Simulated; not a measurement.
# MgAsH₂ (quartet): PBE, BLYP, r2SCAN, B97M-V, PBE0, B3LYP, wB97M-V, B2PLYP over vertical spin and charge gaps, def2-QZVPP, part 2 of 3

Gaussian basis; def2-QZVPP, all electrons in the functionals, frozen cores in the correlation of double hybrids and RPA.

## Step 14: B97M-V, charge 0, quartet

Input file in.yaml:

```yaml
crystal:
  periodic: [false, false, false]
  atoms:
    - {symbol: As, position_ang: [0.000000, -0.026095, 0.738644]}
    - {symbol: Mg, position_ang: [0.000000, 0.084001, -2.229901]}
    - {symbol: H, position_ang: [0.000000, 1.469994, 0.368628]}
    - {symbol: H, position_ang: [0.000000, -1.555889, -1.502290]}
basis:
  gaussian: {orbitals: "def2-QZVPP.json"}
magnetization: {spin_polarized: true, initial_magnetization: 3}
hamiltonian: {xc: {name: B97M-V}}
```

Started as:

```bash
$ dft run in.yaml --threads 1 --pin off --events-out ev --progress --plain --max-ram 2393MiB
```

Log, shortened:

```text
Functional definition: B97M-V
  name "B97M-V"
  cite "Mardirossian & Head-Gordon, J. Chem. Phys. 142, 074111 (2015) doi:10.1063/1.4907719"
  cite "Becke, J. Chem. Phys. 107, 8554 (1997) doi:10.1063/1.475007"
  cite "Vydrov & Van Voorhis, J. Chem. Phys. 133, 244103 (2010) doi:10.1063/1.3521275"
  # Of w^i u^j: cxij and so on, Table III.
[...]
  gx(w, u) = cx00 + cx01*u + cx02*u^2 + (cx10 + cx11*u)*w
[...]
  gos(w, u) = cos00 + cos01*u + cos03*u^3 + cos10*w + cos32*w^3*u^2
[...]
      + integral(e_c_pw_mod_opposite_spin*gos(b97_w_opposite, b97_u_opposite)) + vv10(b, c)
991 factors; their error is unknown
[...]
mean field -66304.44472649 eV, -2436.6434009316 hartree, gradient 8.3e-5 eV, S^2 3.757884; 0 other end points of the search recorded, 0 dependent functions left out
reference -66304.44479783 eV, -2436.6434035535 hartree; 25, 22 occupied and 187, 190 virtual orbitals, 991 factors
Total energy: -66304.44479783 eV, -2436.6434035535 hartree
```

It took 33 s on 1 thread of Arm Neoverse V1, shared host; peak memory 0.4 GiB.

From the report: ⟨S²⟩ of the determinant 3.758 (pure quartet: 3.75).

## Step 15: B97M-V, charge 0, sextet

Changes to in.yaml since step 14:

```diff
@@ -9,3 +9,3 @@
   gaussian: {orbitals: "def2-QZVPP.json"}
-magnetization: {spin_polarized: true, initial_magnetization: 3}
+magnetization: {spin_polarized: true, initial_magnetization: 5}
 hamiltonian: {xc: {name: B97M-V}}
```

Launched as before.

Log, shortened:

```text
Functional definition: B97M-V
  name "B97M-V"
  cite "Mardirossian & Head-Gordon, J. Chem. Phys. 142, 074111 (2015) doi:10.1063/1.4907719"
  cite "Becke, J. Chem. Phys. 107, 8554 (1997) doi:10.1063/1.475007"
  cite "Vydrov & Van Voorhis, J. Chem. Phys. 133, 244103 (2010) doi:10.1063/1.3521275"
  # Of w^i u^j: cxij and so on, Table III.
[...]
  gx(w, u) = cx00 + cx01*u + cx02*u^2 + (cx10 + cx11*u)*w
[...]
  gos(w, u) = cos00 + cos01*u + cos03*u^3 + cos10*w + cos32*w^3*u^2
[...]
      + integral(e_c_pw_mod_opposite_spin*gos(b97_w_opposite, b97_u_opposite)) + vv10(b, c)
991 factors; their error is unknown
[...]
mean field -66299.00338598 eV, -2436.4434353562 hartree, gradient 3.4e-5 eV, S^2 8.757003; 8 other end points of the search recorded, 0 dependent functions left out
reference -66299.00345588 eV, -2436.4434379251 hartree; 26, 21 occupied and 186, 191 virtual orbitals, 991 factors
Total energy: -66299.00345588 eV, -2436.4434379251 hartree
```

It took 3.4 min on 1 thread of Arm Neoverse V1, shared host; peak memory 0.67 GiB.

From the report: ⟨S²⟩ of the determinant 8.757 (pure sextet: 8.75).

From charge 0, quartet: +525.0 kJ/mol.

## Step 16: B97M-V, charge 1, triplet

Changes to in.yaml since step 15:

```diff
@@ -9,3 +9,4 @@
   gaussian: {orbitals: "def2-QZVPP.json"}
-magnetization: {spin_polarized: true, initial_magnetization: 5}
+total_charge: 1
+magnetization: {spin_polarized: true, initial_magnetization: 2}
 hamiltonian: {xc: {name: B97M-V}}
```

The command is unchanged.

Log, shortened:

```text
Functional definition: B97M-V
  name "B97M-V"
  cite "Mardirossian & Head-Gordon, J. Chem. Phys. 142, 074111 (2015) doi:10.1063/1.4907719"
  cite "Becke, J. Chem. Phys. 107, 8554 (1997) doi:10.1063/1.475007"
  cite "Vydrov & Van Voorhis, J. Chem. Phys. 133, 244103 (2010) doi:10.1063/1.3521275"
  # Of w^i u^j: cxij and so on, Table III.
[...]
  gx(w, u) = cx00 + cx01*u + cx02*u^2 + (cx10 + cx11*u)*w
[...]
  gos(w, u) = cos00 + cos01*u + cos03*u^3 + cos10*w + cos32*w^3*u^2
[...]
      + integral(e_c_pw_mod_opposite_spin*gos(b97_w_opposite, b97_u_opposite)) + vv10(b, c)
991 factors; their error is unknown
[...]
mean field -66297.63565627 eV, -2436.3931722166 hartree, gradient 4.9e-5 eV, S^2 2.016911; 6 other end points of the search recorded, 0 dependent functions left out
reference -66297.63572340 eV, -2436.3931746833 hartree; 24, 22 occupied and 188, 190 virtual orbitals, 991 factors
Total energy: -66297.63572340 eV, -2436.3931746833 hartree
```

It took 87 s on 1 thread of Arm Neoverse V1, shared host; peak memory 0.59 GiB.

From the report: ⟨S²⟩ of the determinant 2.017 (pure triplet: 2.00).

From charge 0, quartet: +657.0 kJ/mol.

## Step 17: B97M-V, charge 1, quintet

Changes to in.yaml since step 16:

```diff
@@ -10,3 +10,3 @@
 total_charge: 1
-magnetization: {spin_polarized: true, initial_magnetization: 2}
+magnetization: {spin_polarized: true, initial_magnetization: 4}
 hamiltonian: {xc: {name: B97M-V}}
```

The command is unchanged.

Log, shortened:

```text
Functional definition: B97M-V
  name "B97M-V"
  cite "Mardirossian & Head-Gordon, J. Chem. Phys. 142, 074111 (2015) doi:10.1063/1.4907719"
  cite "Becke, J. Chem. Phys. 107, 8554 (1997) doi:10.1063/1.475007"
  cite "Vydrov & Van Voorhis, J. Chem. Phys. 133, 244103 (2010) doi:10.1063/1.3521275"
  # Of w^i u^j: cxij and so on, Table III.
[...]
  gx(w, u) = cx00 + cx01*u + cx02*u^2 + (cx10 + cx11*u)*w
[...]
  gos(w, u) = cos00 + cos01*u + cos03*u^3 + cos10*w + cos32*w^3*u^2
[...]
      + integral(e_c_pw_mod_opposite_spin*gos(b97_w_opposite, b97_u_opposite)) + vv10(b, c)
991 factors; their error is unknown
[...]
mean field -66294.61004416 eV, -2436.2819830223 hartree, gradient 2.7e-5 eV, S^2 6.006739; 1 other end points of the search recorded, 0 dependent functions left out
reference -66294.61012071 eV, -2436.2819858355 hartree; 25, 21 occupied and 187, 191 virtual orbitals, 991 factors
Total energy: -66294.61012071 eV, -2436.2819858355 hartree
```

It took 45 s on 1 thread of Arm Neoverse V1, shared host; peak memory 0.4 GiB.

From the report: ⟨S²⟩ of the determinant 6.007 (pure quintet: 6.00).

From charge 0, quartet: +948.9 kJ/mol.

## Step 18: PBE0, charge 0, quartet

Changes to in.yaml since step 17:

```diff
@@ -9,4 +9,4 @@
   gaussian: {orbitals: "def2-QZVPP.json"}
-total_charge: 1
-magnetization: {spin_polarized: true, initial_magnetization: 4}
-hamiltonian: {xc: {name: B97M-V}}
+magnetization: {spin_polarized: true, initial_magnetization: 3}
+hamiltonian: {xc: {name: PBE0}}
+output: {orbitals: {seedname: orbitals}}
```

The command is unchanged.

Log, shortened:

```text
Functional definition: PBE0
  name "PBE0"
  cite "Adamo & Barone, J. Chem. Phys. 110, 6158 (1999) doi:10.1063/1.478522"
  cite "Perdew, Burke & Ernzerhof, Phys. Rev. Lett. 77, 3865 (1996) doi:10.1103/PhysRevLett.77.3865"
  parent pbe
[...]
1060 factors; their error is unknown
[...]
mean field -66306.61721993 eV, -2436.7232385931 hartree, gradient 9.9e-6 eV, S^2 3.762011; 0 other end points of the search recorded, 0 dependent functions left out
reference -66306.61725725 eV, -2436.7232399646 hartree; 25, 22 occupied and 187, 190 virtual orbitals, 1060 factors
Total energy: -66306.61725725 eV, -2436.7232399646 hartree
```

It took 14 s on 1 thread of Arm Neoverse V1, shared host; peak memory 0.52 GiB.

From the report: ⟨S²⟩ of the determinant 3.762 (pure quartet: 3.75).

## Step 19: PBE0, charge 0, sextet

Changes to in.yaml since step 18:

```diff
@@ -9,3 +9,3 @@
   gaussian: {orbitals: "def2-QZVPP.json"}
-magnetization: {spin_polarized: true, initial_magnetization: 3}
+magnetization: {spin_polarized: true, initial_magnetization: 5}
 hamiltonian: {xc: {name: PBE0}}
```

The command is unchanged.

Log, shortened:

```text
Functional definition: PBE0
  name "PBE0"
  cite "Adamo & Barone, J. Chem. Phys. 110, 6158 (1999) doi:10.1063/1.478522"
  cite "Perdew, Burke & Ernzerhof, Phys. Rev. Lett. 77, 3865 (1996) doi:10.1103/PhysRevLett.77.3865"
  parent pbe
[...]
1060 factors; their error is unknown
[...]
mean field -66301.62540489 eV, -2436.5397927740 hartree, gradient 1.6e-5 eV, S^2 8.756541; 3 other end points of the search recorded, 0 dependent functions left out
reference -66301.62544285 eV, -2436.5397941690 hartree; 26, 21 occupied and 186, 191 virtual orbitals, 1060 factors
Total energy: -66301.62544285 eV, -2436.5397941690 hartree
```

Wall time 38 s (1 thread of Arm Neoverse V1, shared host); peak memory 0.58 GiB.

From the report: ⟨S²⟩ of the determinant 8.757 (pure sextet: 8.75).

From charge 0, quartet: +481.6 kJ/mol.

## Step 20: PBE0, charge 1, triplet

Changes to in.yaml since step 19:

```diff
@@ -9,3 +9,4 @@
   gaussian: {orbitals: "def2-QZVPP.json"}
-magnetization: {spin_polarized: true, initial_magnetization: 5}
+total_charge: 1
+magnetization: {spin_polarized: true, initial_magnetization: 2}
 hamiltonian: {xc: {name: PBE0}}
```

The command is unchanged.

Log, shortened:

```text
Functional definition: PBE0
  name "PBE0"
  cite "Adamo & Barone, J. Chem. Phys. 110, 6158 (1999) doi:10.1063/1.478522"
  cite "Perdew, Burke & Ernzerhof, Phys. Rev. Lett. 77, 3865 (1996) doi:10.1103/PhysRevLett.77.3865"
  parent pbe
[...]
1060 factors; their error is unknown
[...]
mean field -66299.74636223 eV, -2436.4707392298 hartree, gradient 5.7e-5 eV, S^2 2.026650; 2 other end points of the search recorded, 0 dependent functions left out
reference -66299.74639792 eV, -2436.4707405413 hartree; 24, 22 occupied and 188, 190 virtual orbitals, 1060 factors
Total energy: -66299.74639792 eV, -2436.4707405413 hartree
```

Run time: 17 s. Hardware: 1 thread of Arm Neoverse V1, shared host; peak memory 0.52 GiB.

From the report: ⟨S²⟩ of the determinant 2.027 (pure triplet: 2.00).

From charge 0, quartet: +662.9 kJ/mol.

## Step 21: PBE0, charge 1, quintet

Changes to in.yaml since step 20:

```diff
@@ -10,3 +10,3 @@
 total_charge: 1
-magnetization: {spin_polarized: true, initial_magnetization: 2}
+magnetization: {spin_polarized: true, initial_magnetization: 4}
 hamiltonian: {xc: {name: PBE0}}
```

Same command.

Log, shortened:

```text
Functional definition: PBE0
  name "PBE0"
  cite "Adamo & Barone, J. Chem. Phys. 110, 6158 (1999) doi:10.1063/1.478522"
  cite "Perdew, Burke & Ernzerhof, Phys. Rev. Lett. 77, 3865 (1996) doi:10.1103/PhysRevLett.77.3865"
  parent pbe
[...]
1060 factors; their error is unknown
[...]
mean field -66296.94945488 eV, -2436.3679547804 hartree, gradient 2.5e-5 eV, S^2 6.006556; 2 other end points of the search recorded, 0 dependent functions left out
reference -66296.94949267 eV, -2436.3679561692 hartree; 25, 21 occupied and 187, 191 virtual orbitals, 1060 factors
Total energy: -66296.94949267 eV, -2436.3679561692 hartree
```

Wall time 17 s (1 thread of Arm Neoverse V1, shared host); peak memory 0.52 GiB.

From the report: ⟨S²⟩ of the determinant 6.007 (pure quintet: 6.00).

From charge 0, quartet: +932.8 kJ/mol.

## Step 22: B3LYP, charge 0, quartet

Changes to in.yaml since step 21:

```diff
@@ -9,5 +9,3 @@
   gaussian: {orbitals: "def2-QZVPP.json"}
-total_charge: 1
-magnetization: {spin_polarized: true, initial_magnetization: 4}
-hamiltonian: {xc: {name: PBE0}}
-output: {orbitals: {seedname: orbitals}}
+magnetization: {spin_polarized: true, initial_magnetization: 3}
+hamiltonian: {xc: {name: B3LYP}}
```

The command is unchanged.

Log, shortened:

```text
Functional definition: B3LYP
  name "B3LYP"
  cite "Stephens, Devlin, Chabalowski & Frisch, J. Phys. Chem. 98, 11623 (1994) doi:10.1021/j100096a001"
  cite "Becke, Phys. Rev. A 38, 3098 (1988) doi:10.1103/PhysRevA.38.3098"
  cite "Lee, Yang & Parr, Phys. Rev. B 37, 785 (1988) doi:10.1103/PhysRevB.37.785"
  cite "Vosko, Wilk & Nusair, Can. J. Phys. 58, 1200 (1980) doi:10.1139/p80-159"
[...]
1033 factors; their error is unknown
[...]
mean field -66318.79468646 eV, -2437.1707522339 hartree, gradient 4.6e-5 eV, S^2 3.759541; 0 other end points of the search recorded, 0 dependent functions left out
reference -66318.79491511 eV, -2437.1707606364 hartree; 25, 22 occupied and 187, 190 virtual orbitals, 1033 factors
Total energy: -66318.79491511 eV, -2437.1707606364 hartree
```

Wall time 13 s (1 thread of Arm Neoverse V1, shared host); peak memory 0.52 GiB.

From the report: ⟨S²⟩ of the determinant 3.760 (pure quartet: 3.75).

## Step 23: B3LYP, charge 0, sextet

Changes to in.yaml since step 22:

```diff
@@ -9,3 +9,3 @@
   gaussian: {orbitals: "def2-QZVPP.json"}
-magnetization: {spin_polarized: true, initial_magnetization: 3}
+magnetization: {spin_polarized: true, initial_magnetization: 5}
 hamiltonian: {xc: {name: B3LYP}}
```

Launched as before.

Log, shortened:

```text
Functional definition: B3LYP
  name "B3LYP"
  cite "Stephens, Devlin, Chabalowski & Frisch, J. Phys. Chem. 98, 11623 (1994) doi:10.1021/j100096a001"
  cite "Becke, Phys. Rev. A 38, 3098 (1988) doi:10.1103/PhysRevA.38.3098"
  cite "Lee, Yang & Parr, Phys. Rev. B 37, 785 (1988) doi:10.1103/PhysRevB.37.785"
  cite "Vosko, Wilk & Nusair, Can. J. Phys. 58, 1200 (1980) doi:10.1139/p80-159"
[...]
1033 factors; their error is unknown
[...]
mean field -66313.44809767 eV, -2436.9742687198 hartree, gradient 2.9e-5 eV, S^2 8.754613; 6 other end points of the search recorded, 0 dependent functions left out
reference -66313.44833408 eV, -2436.9742774077 hartree; 26, 21 occupied and 186, 191 virtual orbitals, 1033 factors
Total energy: -66313.44833408 eV, -2436.9742774077 hartree
```

It took 41 s on 1 thread of Arm Neoverse V1, shared host; peak memory 0.58 GiB.

From the report: ⟨S²⟩ of the determinant 8.755 (pure sextet: 8.75).

From charge 0, quartet: +515.9 kJ/mol.

## Step 24: B3LYP, charge 1, triplet

Changes to in.yaml since step 23:

```diff
@@ -9,3 +9,4 @@
   gaussian: {orbitals: "def2-QZVPP.json"}
-magnetization: {spin_polarized: true, initial_magnetization: 5}
+total_charge: 1
+magnetization: {spin_polarized: true, initial_magnetization: 2}
 hamiltonian: {xc: {name: B3LYP}}
```

The command is unchanged.

Log, shortened:

```text
Functional definition: B3LYP
  name "B3LYP"
  cite "Stephens, Devlin, Chabalowski & Frisch, J. Phys. Chem. 98, 11623 (1994) doi:10.1021/j100096a001"
  cite "Becke, Phys. Rev. A 38, 3098 (1988) doi:10.1103/PhysRevA.38.3098"
  cite "Lee, Yang & Parr, Phys. Rev. B 37, 785 (1988) doi:10.1103/PhysRevB.37.785"
  cite "Vosko, Wilk & Nusair, Can. J. Phys. 58, 1200 (1980) doi:10.1139/p80-159"
[...]
1033 factors; their error is unknown
[...]
mean field -66311.89156107 eV, -2436.9170670547 hartree, gradient 6.1e-6 eV, S^2 2.026156; 2 other end points of the search recorded, 0 dependent functions left out
reference -66311.89179957 eV, -2436.9170758197 hartree; 24, 22 occupied and 188, 190 virtual orbitals, 1033 factors
Total energy: -66311.89179957 eV, -2436.9170758197 hartree
```

Run time: 18 s. Hardware: 1 thread of Arm Neoverse V1, shared host; peak memory 0.52 GiB.

From the report: ⟨S²⟩ of the determinant 2.026 (pure triplet: 2.00).

From charge 0, quartet: +666.0 kJ/mol.

## Step 25: B3LYP, charge 1, quintet

Changes to in.yaml since step 24:

```diff
@@ -10,3 +10,3 @@
 total_charge: 1
-magnetization: {spin_polarized: true, initial_magnetization: 2}
+magnetization: {spin_polarized: true, initial_magnetization: 4}
 hamiltonian: {xc: {name: B3LYP}}
```

Launched as before.

Log, shortened:

```text
Functional definition: B3LYP
  name "B3LYP"
  cite "Stephens, Devlin, Chabalowski & Frisch, J. Phys. Chem. 98, 11623 (1994) doi:10.1021/j100096a001"
  cite "Becke, Phys. Rev. A 38, 3098 (1988) doi:10.1103/PhysRevA.38.3098"
  cite "Lee, Yang & Parr, Phys. Rev. B 37, 785 (1988) doi:10.1103/PhysRevB.37.785"
  cite "Vosko, Wilk & Nusair, Can. J. Phys. 58, 1200 (1980) doi:10.1139/p80-159"
[...]
1033 factors; their error is unknown
[...]
mean field -66308.95418315 eV, -2436.8091204074 hartree, gradient 2.8e-5 eV, S^2 6.005052; 2 other end points of the search recorded, 0 dependent functions left out
reference -66308.95441878 eV, -2436.8091290667 hartree; 25, 21 occupied and 187, 191 virtual orbitals, 1033 factors
Total energy: -66308.95441878 eV, -2436.8091290667 hartree
```

Wall time 17 s (1 thread of Arm Neoverse V1, shared host); peak memory 0.52 GiB.

From the report: ⟨S²⟩ of the determinant 6.005 (pure quintet: 6.00).

From charge 0, quartet: +949.5 kJ/mol.

[end of part 2 of 3]
